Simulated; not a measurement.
**AsH (triplet): from Hartree-Fock to the top rungs at distance As1–H2 = 1.223 Å, cc-pVTZ**

Aim: climb from Hartree-Fock through coupled cluster and multireference methods for AsH (triplet) at one geometry and basis, and see what each rung misses.

Method: cc-pVTZ, core rule «outside noble gas», up to 14 orbitals frozen; program: unnamed code, Gaussian basis.

To be run: UHF; CCSD(T) on ROHF; CCSD(T) on UHF; BCCD(T) on ROHF; CISD as a restricted active space (open shells left free, so some higher excitations enter); CCSDT(Q) on ROHF; CCSDT(Q) on UHF; CCSDTQ on ROHF; CASSCF and MRCISD+Q, 4 electrons in 4 orbitals; CASSCF and NEVPT2, 4 electrons in 4 orbitals; CASSCF and MRCISD+Q, 6 electrons in 5 orbitals; CASSCF and NEVPT2, 6 electrons in 5 orbitals; Full CI.

2 further runs of the same task are left out: 1 for a known fault of the program, 1 that didn't finish. Runs told in other sessions of the task aren't counted.

**1. The geometry**

The geometry derives from a PBE0/def2-TZVP stationary point (not a proven minimum). One bond is set to the value named and the two fragments are kept rigid. No spin-orbit coupling is included. The filled d shell of As may be among the frozen orbitals whatever the setting's name suggests.

2 atoms, charge 0, spin multiplicity 3.

Atoms are counted from 1 here; the program's logs count them from 0.

Bond lengths: As1–H2 1.223 Å.

In the tables R marks a restricted open-shell determinant and U an unrestricted one; 'pair' is the active space of 4 electrons in 4 orbitals; 'valence' is the active space of 6 electrons in 5 orbitals; energies count from the table's Hartree-Fock row.

**2. UHF**

The input, in.yaml:

```yaml
crystal:
  periodic: [false, false, false]
  atoms:
    - {symbol: As, position_ang: [0.000000, 0.000000, 0.000000]}
    - {symbol: H, position_ang: [0.000000, 0.000000, 1.223000]}
basis:
  gaussian: {orbitals: cc-pVTZ}
magnetization: {spin_polarized: true, initial_magnetization: 2}
hamiltonian: {xc: hf}
output: {orbitals: {seedname: orbitals}}
```

Run with:

```console
$ dft run in.yaml --threads 1 --pin off --events-out ev --progress --plain --max-ram 4096MiB --backend cpu
```

Log:

```text
Functional definition: HF
  name "HF"
  cite "Fock, Z. Phys. 61, 126 (1930) doi:10.1007/BF01340294"
  parent pbe
  exchange = exact_x
  correlation = 0
358 factors; integrals over basis functions are off by at most 1.3e-3 eV
mean field evaluation 1: about -60810.4578 eV, gradient 6.0e0 eV
mean field evaluation 2: about -60810.4598 eV, gradient 6.0e0 eV
mean field evaluation 4: about -60810.8551 eV, gradient 5.2e-1 eV
mean field evaluation 8: about -60810.8598 eV, gradient 9.0e-4 eV
mean field -60810.85975515 eV, -2234.7578769207 hartree, gradient 1.6e-5 eV, S^2 2.020506; 0 other end points of the search recorded, 0 dependent functions left out
reference -60810.85975515 eV, -2234.7578769207 hartree; 18, 16 occupied and 39, 41 virtual orbitals, 358 factors
Total energy: -60810.85975515 eV, -2234.7578769207 hartree
```

It took 0.39 s on 1 thread of AMD EPYC 7R13, shared host.

From the report: ⟨S²⟩ of the determinant 2.021 (pure triplet: 2.00).

**3. CCSD(T) on ROHF**

The input, in.yaml:

```yaml
crystal:
  periodic: [false, false, false]
  atoms:
    - {symbol: As, position_ang: [0.000000, 0.000000, 0.000000]}
    - {symbol: H, position_ang: [0.000000, 0.000000, 1.223000]}
basis:
  gaussian: {orbitals: cc-pVTZ}
magnetization: {spin_polarized: false, initial_magnetization: 2}
correlation: {method: ccsd_t, electrons: outside_noble_gas}
output: {forces: true}
```

Launched as before.

Log, cut to the lines that bear on the results:

```text
Functional definition: HF
  name "HF"
  cite "Fock, Z. Phys. 61, 126 (1930) doi:10.1007/BF01340294"
  parent pbe
[...]
358 factors; integrals over basis functions are off by at most 1.3e-3 eV
[...]
mean field -60810.68905062 eV, -2234.7516036450 hartree, gradient 2.0e-6 eV, S^2 2.000000; 0 other end points of the search recorded, 0 dependent functions left out
14 core orbitals not correlated: weight in the atoms' cores, before any rotation towards them, 0.999 or more for the frozen orbitals, at most 0.001 for the correlated occupied ones
reference -60810.68905062 eV, -2234.7516036450 hartree; 4, 2 occupied and 39, 41 virtual orbitals, 358 factors
second order -2.68563871 eV of doubles, -0.08905736 eV of singles
cycle   1  -3.15856246 eV  change   -3.8e-1 eV  update   4.1e-2
[...]
cycle   9  -3.26898705 eV  change    4.9e-7 eV  update   1.2e-6
perturbative correction -0.09408905 eV, -0.0034577090 hartree
[...]
Total energy: -60814.05212672 eV, -2234.8751944121 hartree
Atom 0 at     0.000000     0.000000     0.000000 Å, force     0.000000     0.000000   -11.590726 eV/Å
Atom 1 at     0.000000     0.000000     1.223000 Å, force    -0.000000     0.000000    11.590726 eV/Å
Dipole moment:    -0.000000    -0.000000     0.154741 e Å
```

Wall time 1.8 s (1 thread of AMD EPYC 7R13, shared host).

From the report: correlation -3.3631 eV; T1 0.018; largest double amplitude 0.04.

**4. CCSD(T) on UHF**

in.yaml: that of step 3 with these lines changed.

```diff
@@ -7,3 +7,3 @@
   gaussian: {orbitals: cc-pVTZ}
-magnetization: {spin_polarized: false, initial_magnetization: 2}
+magnetization: {spin_polarized: true, initial_magnetization: 2}
 correlation: {method: ccsd_t, electrons: outside_noble_gas}
```

Same command.

Log, cut to the lines that bear on the results:

```text
Functional definition: HF
  name "HF"
  cite "Fock, Z. Phys. 61, 126 (1930) doi:10.1007/BF01340294"
  parent pbe
[...]
358 factors; integrals over basis functions are off by at most 1.3e-3 eV
[...]
mean field -60810.85975515 eV, -2234.7578769207 hartree, gradient 1.5e-6 eV, S^2 2.020506; 0 other end points of the search recorded, 0 dependent functions left out
14 core orbitals not correlated: weight in the atoms' cores, before any rotation towards them, 0.999 or more for the frozen orbitals, at most 0.001 for the correlated occupied ones
reference -60810.85975515 eV, -2234.7578769207 hartree; 4, 2 occupied and 39, 41 virtual orbitals, 358 factors
second order -2.58029098 eV of doubles, -0.00000000 eV of singles
cycle   1  -2.97406442 eV  change   -3.9e-1 eV  update   4.6e-2
[...]
cycle  10  -3.11252234 eV  change   -8.9e-7 eV  update   6.4e-7
perturbative correction -0.08944672 eV, -0.0032871064 hartree
[...]
Total energy: -60814.06172421 eV, -2234.8755471133 hartree
Atom 0 at     0.000000     0.000000     0.000000 Å, force     0.000000     0.000000   -11.590175 eV/Å
Atom 1 at     0.000000     0.000000     1.223000 Å, force    -0.000000    -0.000000    11.590175 eV/Å
Dipole moment:    -0.000000    -0.000000     0.154928 e Å
```

Wall time 1.7 s (1 thread of AMD EPYC 7R13, shared host).

From the report: ⟨S²⟩ of the determinant 2.021 (pure triplet: 2.00); correlation -3.2020 eV; T1 0.013; largest double amplitude 0.04.

**5. BCCD(T) on ROHF**

The input, in.yaml:

```yaml
crystal:
  periodic: [false, false, false]
  atoms:
    - {symbol: As, position_ang: [0.000000, 0.000000, 0.000000]}
    - {symbol: H, position_ang: [0.000000, 0.000000, 1.223000]}
basis:
  gaussian: {orbitals: cc-pVTZ}
magnetization: {spin_polarized: false, initial_magnetization: 2}
correlation: {method: bccd_t, electrons: outside_noble_gas}
```

Same command.

Log, cut to the lines that bear on the results:

```text
Functional definition: HF
  name "HF"
  cite "Fock, Z. Phys. 61, 126 (1930) doi:10.1007/BF01340294"
  parent pbe
[...]
358 factors; integrals over basis functions are off by at most 1.3e-3 eV
[...]
mean field -60810.68905062 eV, -2234.7516036450 hartree, gradient 2.0e-6 eV, S^2 2.000000; 0 other end points of the search recorded, 0 dependent functions left out
14 core orbitals not correlated: weight in the atoms' cores, before any rotation towards them, 0.999 or more for the frozen orbitals, at most 0.001 for the correlated occupied ones
reference -60810.68905062 eV, -2234.7516036450 hartree; 4, 2 occupied and 39, 41 virtual orbitals, 358 factors
second order -2.68563871 eV of doubles, -0.08905736 eV of singles
cycle   1  -3.16552573 eV  change   -3.9e-1 eV  update   4.1e-2
[...]
cycle   8  -3.27072810 eV  change    2.0e-6 eV  update   5.1e-6
perturbative correction -0.09239414 eV, -0.0033954222 hartree
Total energy: -60814.05217287 eV, -2234.8751961080 hartree
```

Wall time 1.1 s (1 thread of AMD EPYC 7R13, shared host).

From the report: correlation -3.3631 eV; largest double amplitude 0.04.

**6. CISD as a restricted active space (open shells left free, so some higher excitations enter)**

in.yaml: that of step 5 with these lines changed.

```diff
@@ -8,2 +8,2 @@
 magnetization: {spin_polarized: false, initial_magnetization: 2}
-correlation: {method: bccd_t, electrons: outside_noble_gas}
+correlation: {active_space: {ras: {orbitals: [2, 2, 39], electrons: 6, max_holes: 2, max_particles: 2}, fixed_orbitals: true}}
```

The command is unchanged.

Log:

```text
Functional definition: HF
  name "HF"
  cite "Fock, Z. Phys. 61, 126 (1930) doi:10.1007/BF01340294"
  parent pbe
  exchange = exact_x
  correlation = 0
358 factors; integrals over basis functions are off by at most 1.3e-3 eV
mean field evaluation 1: about -60810.3941 eV, gradient 6.7e0 eV
mean field evaluation 2: about -60810.3952 eV, gradient 6.7e0 eV
mean field evaluation 4: about -60810.6878 eV, gradient 8.7e-1 eV
mean field evaluation 8: about -60810.6891 eV, gradient 3.4e-4 eV
mean field -60810.68905062 eV, -2234.7516036450 hartree, gradient 2.0e-6 eV, S^2 2.000000; 0 other end points of the search recorded, 0 dependent functions left out
reference -60810.68905062 eV, -2234.7516036450 hartree; 18, 16 occupied and 39, 41 virtual orbitals, 358 factors
state -60813.89119946 eV, -2234.8692804442 hartree
Total energy: -60813.89119946 eV, -2234.8692804442 hartree
```

Run time: 0.97 s. Hardware: 1 thread of AMD EPYC 7R13, shared host.

From the report: 15,506 determinants.

**7. CCSDT(Q) on ROHF**

in.yaml: that of step 6 with these lines changed.

```diff
@@ -8,2 +8,2 @@
 magnetization: {spin_polarized: false, initial_magnetization: 2}
-correlation: {active_space: {ras: {orbitals: [2, 2, 39], electrons: 6, max_holes: 2, max_particles: 2}, fixed_orbitals: true}}
+correlation: {method: ccsdt_q, electrons: outside_noble_gas}
```

The command is unchanged.

Log, cut to the lines that bear on the results:

```text
Functional definition: HF
  name "HF"
  cite "Fock, Z. Phys. 61, 126 (1930) doi:10.1007/BF01340294"
  parent pbe
[...]
605 factors; integrals over basis functions are off by at most 1.7e-7 eV
[...]
mean field -60810.68907558 eV, -2234.7516045622 hartree, gradient 2.4e-6 eV, S^2 2.000000; 0 other end points of the search recorded, 0 dependent functions left out
14 core orbitals not correlated: weight in the atoms' cores, before any rotation towards them, 0.999 or more for the frozen orbitals, at most 0.001 for the correlated occupied ones
reference -60810.68907558 eV, -2234.7516045622 hartree; 4, 2 occupied and 39, 41 virtual orbitals, 605 factors
second order -2.68565784 eV of doubles, -0.08905737 eV of singles
cycle   1  -3.15856368 eV  change   -3.8e-1 eV  update   4.8e-2
[...]
cycle  11  -3.37966030 eV  change   -6.5e-7 eV  update   3.7e-7
perturbative correction -0.00216656 eV, -0.0000796197 hartree
Total energy: -60814.07090244 eV, -2234.8758844069 hartree
```

Run time: 11 s. Hardware: 1 thread of AMD EPYC 7R13, shared host; peak memory 0.3 GiB.

From the report: correlation -3.3818 eV; T1 0.018; largest double amplitude 0.04.

**8. CCSDT(Q) on UHF**

in.yaml: that of step 7 with these lines changed.

```diff
@@ -7,3 +7,3 @@
   gaussian: {orbitals: cc-pVTZ}
-magnetization: {spin_polarized: false, initial_magnetization: 2}
+magnetization: {spin_polarized: true, initial_magnetization: 2}
 correlation: {method: ccsdt_q, electrons: outside_noble_gas}
```

Same command.

Log, cut to the lines that bear on the results:

```text
Functional definition: HF
  name "HF"
  cite "Fock, Z. Phys. 61, 126 (1930) doi:10.1007/BF01340294"
  parent pbe
[...]
605 factors; integrals over basis functions are off by at most 1.7e-7 eV
[...]
mean field -60810.85978030 eV, -2234.7578778449 hartree, gradient 2.8e-6 eV, S^2 2.020506; 0 other end points of the search recorded, 0 dependent functions left out
14 core orbitals not correlated: weight in the atoms' cores, before any rotation towards them, 0.999 or more for the frozen orbitals, at most 0.001 for the correlated occupied ones
reference -60810.85978030 eV, -2234.7578778449 hartree; 4, 2 occupied and 39, 41 virtual orbitals, 605 factors
second order -2.58030870 eV of doubles, -0.00000000 eV of singles
cycle   1  -2.97406556 eV  change   -3.9e-1 eV  update   5.2e-2
[...]
cycle  13  -3.21894046 eV  change    4.5e-7 eV  update   1.7e-7
perturbative correction -0.00196115 eV, -0.0000720710 hartree
Total energy: -60814.08068191 eV, -2234.8762437958 hartree
```

Wall time 11 s (1 thread of AMD EPYC 7R13, shared host); peak memory 0.27 GiB.

From the report: ⟨S²⟩ of the determinant 2.021 (pure triplet: 2.00); correlation -3.2209 eV; T1 0.014; largest double amplitude 0.04.

**9. CCSDTQ on ROHF**

The input, in.yaml:

```yaml
crystal:
  periodic: [false, false, false]
  atoms:
    - {symbol: As, position_ang: [0.000000, 0.000000, 0.000000]}
    - {symbol: H, position_ang: [0.000000, 0.000000, 1.223000]}
basis:
  gaussian: {orbitals: cc-pVTZ}
magnetization: {spin_polarized: false, initial_magnetization: 2}
correlation: {method: ccsdtq, electrons: outside_noble_gas}
```

Run with:

```console
$ dft run in.yaml --threads 2 --pin off --events-out ev --progress --plain --max-ram 24576MiB --backend cuda --devices 0, --max-vram 18GiB
```

Log, cut to the lines that bear on the results:

```text
Functional definition: HF
  name "HF"
  cite "Fock, Z. Phys. 61, 126 (1930) doi:10.1007/BF01340294"
  parent pbe
[...]
605 factors; integrals over basis functions are off by at most 1.7e-7 eV
[...]
mean field -60810.68907558 eV, -2234.7516045622 hartree, gradient 2.4e-6 eV, S^2 2.000000; 0 other end points of the search recorded, 0 dependent functions left out
14 core orbitals not correlated: weight in the atoms' cores, before any rotation towards them, 0.999 or more for the frozen orbitals, at most 0.001 for the correlated occupied ones
reference -60810.68907558 eV, -2234.7516045622 hartree; 4, 2 occupied and 39, 41 virtual orbitals, 605 factors
second order -2.68565784 eV of doubles, -0.08905737 eV of singles
cycle   1  -3.15856463 eV  change   -3.8e-1 eV  update   4.8e-2
[...]
cycle  12  -3.38216092 eV  change   -5.7e-7 eV  update   4.0e-7
Total energy: -60814.07123650 eV, -2234.8758966833 hartree
```

Run time: 22 s. Hardware: 1 × H100 (card shared with other runs) with 2 threads of AMD EPYC 7R13, shared host; peak host memory 0.83 GiB.

From the report: correlation -3.3822 eV; T1 0.018; largest double amplitude 0.04.

**10. CASSCF and MRCISD+Q, 4 electrons in 4 orbitals**

in.yaml: that of step 9 with these lines changed.

```diff
@@ -8,2 +8,2 @@
 magnetization: {spin_polarized: false, initial_magnetization: 2}
-correlation: {method: ccsdtq, electrons: outside_noble_gas}
+correlation: {method: fic_mrcisd_q, electrons: outside_noble_gas, active_space: {window: {electrons: 4, orbitals: 4}}}
```

Run with:

```console
$ dft run in.yaml --threads 1 --pin off --events-out ev --progress --plain --max-ram 4096MiB --backend cpu
```

Log, cut to the lines that bear on the results:

```text
Functional definition: HF
  name "HF"
  cite "Fock, Z. Phys. 61, 126 (1930) doi:10.1007/BF01340294"
  parent pbe
[...]
358 factors; integrals over basis functions are off by at most 1.3e-3 eV
[...]
mean field -60810.68905062 eV, -2234.7516036450 hartree, gradient 2.0e-6 eV, S^2 2.000000; 0 other end points of the search recorded, 0 dependent functions left out
reference -60810.68905062 eV, -2234.7516036450 hartree; 18, 16 occupied and 39, 41 virtual orbitals, 358 factors
state -60811.03338913 eV, -2234.7642578516 hartree
contracted CI cycle   1: correlation 0.00000000 eV, 0.0000000000 hartree, residual 1.38e1 eV
contracted CI cycle   2: correlation -2.73279886 eV, -0.1004285058 hartree, residual 2.76e0 eV
contracted CI cycle   3: correlation -2.85083659 eV, -0.1047663124 hartree, residual 8.49e-1 eV
[...]
state -60811.03180502 eV, -2234.7641996366 hartree
contracted CI cycle   1: correlation 0.00000000 eV, 0.0000000000 hartree, residual 1.42e1 eV
contracted CI cycle   2: correlation -2.73874281 eV, -0.1006469419 hartree, residual 2.50e0 eV
contracted CI cycle   3: correlation -2.84105645 eV, -0.1044068987 hartree, residual 6.25e-1 eV
contracted CI cycle   4: correlation -2.84770774 eV, -0.1046513293 hartree, residual 1.78e-1 eV
contracted CI cycle   5: correlation -2.84822233 eV, -0.1046702400 hartree, residual 4.90e-2 eV
contracted CI cycle   6: correlation -2.84826397 eV, -0.1046717702 hartree, residual 1.57e-2 eV
contracted CI cycle   7: correlation -2.84826796 eV, -0.1046719167 hartree, residual 4.37e-3 eV
contracted CI cycle   8: correlation -2.84826826 eV, -0.1046719281 hartree, residual 1.19e-3 eV
state -60811.03180502 eV, -2234.7641996366 hartree; corrected -60814.04008757 eV, -2234.8747519812 hartree
state -60811.03338913 eV, -2234.7642578516 hartree; corrected -60814.06368167 eV, -2234.8756190483 hartree
Total energy: -60814.06368167 eV, -2234.8756190483 hartree
```

Wall time 1.7 s (1 thread of AMD EPYC 7R13, shared host).

From the report: 10 determinants; active occupations 1.99, 1.00, 1.00, 0.01.

**11. CASSCF and NEVPT2, 4 electrons in 4 orbitals**

in.yaml: that of step 10 with these lines changed.

```diff
@@ -8,2 +8,2 @@
 magnetization: {spin_polarized: false, initial_magnetization: 2}
-correlation: {method: fic_mrcisd_q, electrons: outside_noble_gas, active_space: {window: {electrons: 4, orbitals: 4}}}
+correlation: {method: sc_nevpt2, electrons: outside_noble_gas, active_space: {window: {electrons: 4, orbitals: 4}}}
```

The command is unchanged.

Log, cut to the lines that bear on the results:

```text
Functional definition: HF
  name "HF"
  cite "Fock, Z. Phys. 61, 126 (1930) doi:10.1007/BF01340294"
  parent pbe
[...]
358 factors; integrals over basis functions are off by at most 1.3e-3 eV
[...]
mean field -60810.68905062 eV, -2234.7516036450 hartree, gradient 2.0e-6 eV, S^2 2.000000; 0 other end points of the search recorded, 0 dependent functions left out
reference -60810.68905062 eV, -2234.7516036450 hartree; 18, 16 occupied and 39, 41 virtual orbitals, 358 factors
state -60811.03338913 eV, -2234.7642578516 hartree
state -60811.03338913 eV, -2234.7642578516 hartree; corrected -60813.39830501 eV, -2234.8511669073 hartree
state -60811.03180502 eV, -2234.7641996366 hartree
state -60811.03180502 eV, -2234.7641996366 hartree; corrected -60813.41568736 eV, -2234.8518056969 hartree
state -60811.03180502 eV, -2234.7641996366 hartree; corrected -60813.41568736 eV, -2234.8518056969 hartree
the orbitals are reached from a further start. From the first start the search ends at -60811.03338387 eV, -2234.7642576585 hartree
WARN: the results are in doubt because another end's mean lies 0.002 eV lower, and its corrected mean 0.017 eV higher
Total energy: -60813.41568736 eV, -2234.8518056969 hartree
In doubt: another end's mean lies 0.002 eV lower, and its corrected mean 0.017 eV higher
```

Run time: 1.2 s. Hardware: 1 thread of AMD EPYC 7R13, shared host.

From the report: 10 determinants; active occupations 1.98, 1.00, 1.00, 0.02. The program marks this result as in doubt; its last lines say why.

**12. CASSCF and MRCISD+Q, 6 electrons in 5 orbitals**

The input, in.yaml:

```yaml
crystal:
  periodic: [false, false, false]
  atoms:
    - {symbol: As, position_ang: [0.000000, 0.000000, 0.000000]}
    - {symbol: H, position_ang: [0.000000, 0.000000, 1.223000]}
basis:
  gaussian: {orbitals: cc-pVTZ}
magnetization: {spin_polarized: false, initial_magnetization: 2}
correlation: {method: fic_mrcisd_q, electrons: outside_noble_gas, active_space: {window: {electrons: 6, orbitals: 5}, shells: [{species: As, l: s, shell: 4}, {species: As, l: p, shell: 4}, {species: H, l: s, shell: 1}]}}
```

Launched as before.

Log, cut to the lines that bear on the results:

```text
Functional definition: HF
  name "HF"
  cite "Fock, Z. Phys. 61, 126 (1930) doi:10.1007/BF01340294"
  parent pbe
[...]
605 factors; integrals over basis functions are off by at most 1.7e-7 eV
[...]
mean field -60810.68907558 eV, -2234.7516045622 hartree, gradient 2.4e-6 eV, S^2 2.000000; 0 other end points of the search recorded, 0 dependent functions left out
reference -60810.68907558 eV, -2234.7516045622 hartree; 18, 16 occupied and 39, 41 virtual orbitals, 605 factors
state -60811.13266668 eV, -2234.7679062345 hartree
contracted CI cycle   1: correlation 0.00000000 eV, 0.0000000000 hartree, residual 1.40e1 eV
contracted CI cycle   2: correlation -2.69418221 eV, -0.0990093699 hartree, residual 2.52e0 eV
contracted CI cycle   3: correlation -2.78127864 eV, -0.1022101049 hartree, residual 5.58e-1 eV
contracted CI cycle   4: correlation -2.78520437 eV, -0.1023543727 hartree, residual 1.29e-1 eV
contracted CI cycle   5: correlation -2.78541106 eV, -0.1023619683 hartree, residual 2.99e-2 eV
contracted CI cycle   6: correlation -2.78542248 eV, -0.1023623880 hartree, residual 6.99e-3 eV
contracted CI cycle   7: correlation -2.78542309 eV, -0.1023624106 hartree, residual 1.59e-3 eV
contracted CI cycle   8: correlation -2.78542312 eV, -0.1023624118 hartree, residual 3.92e-4 eV
state -60811.13266668 eV, -2234.7679062345 hartree; corrected -60814.06943584 eV, -2234.8758305104 hartree
Total energy: -60814.06943584 eV, -2234.8758305104 hartree
Checks for a lower state left out: starts, orbital_swaps
```

Wall time 1.5 s (1 thread of AMD EPYC 7R13, shared host).

From the report: 24 determinants; active occupations 1.99, 1.99, 1.00, 1.00, 0.02.

(Continued in part 2 of 2.)
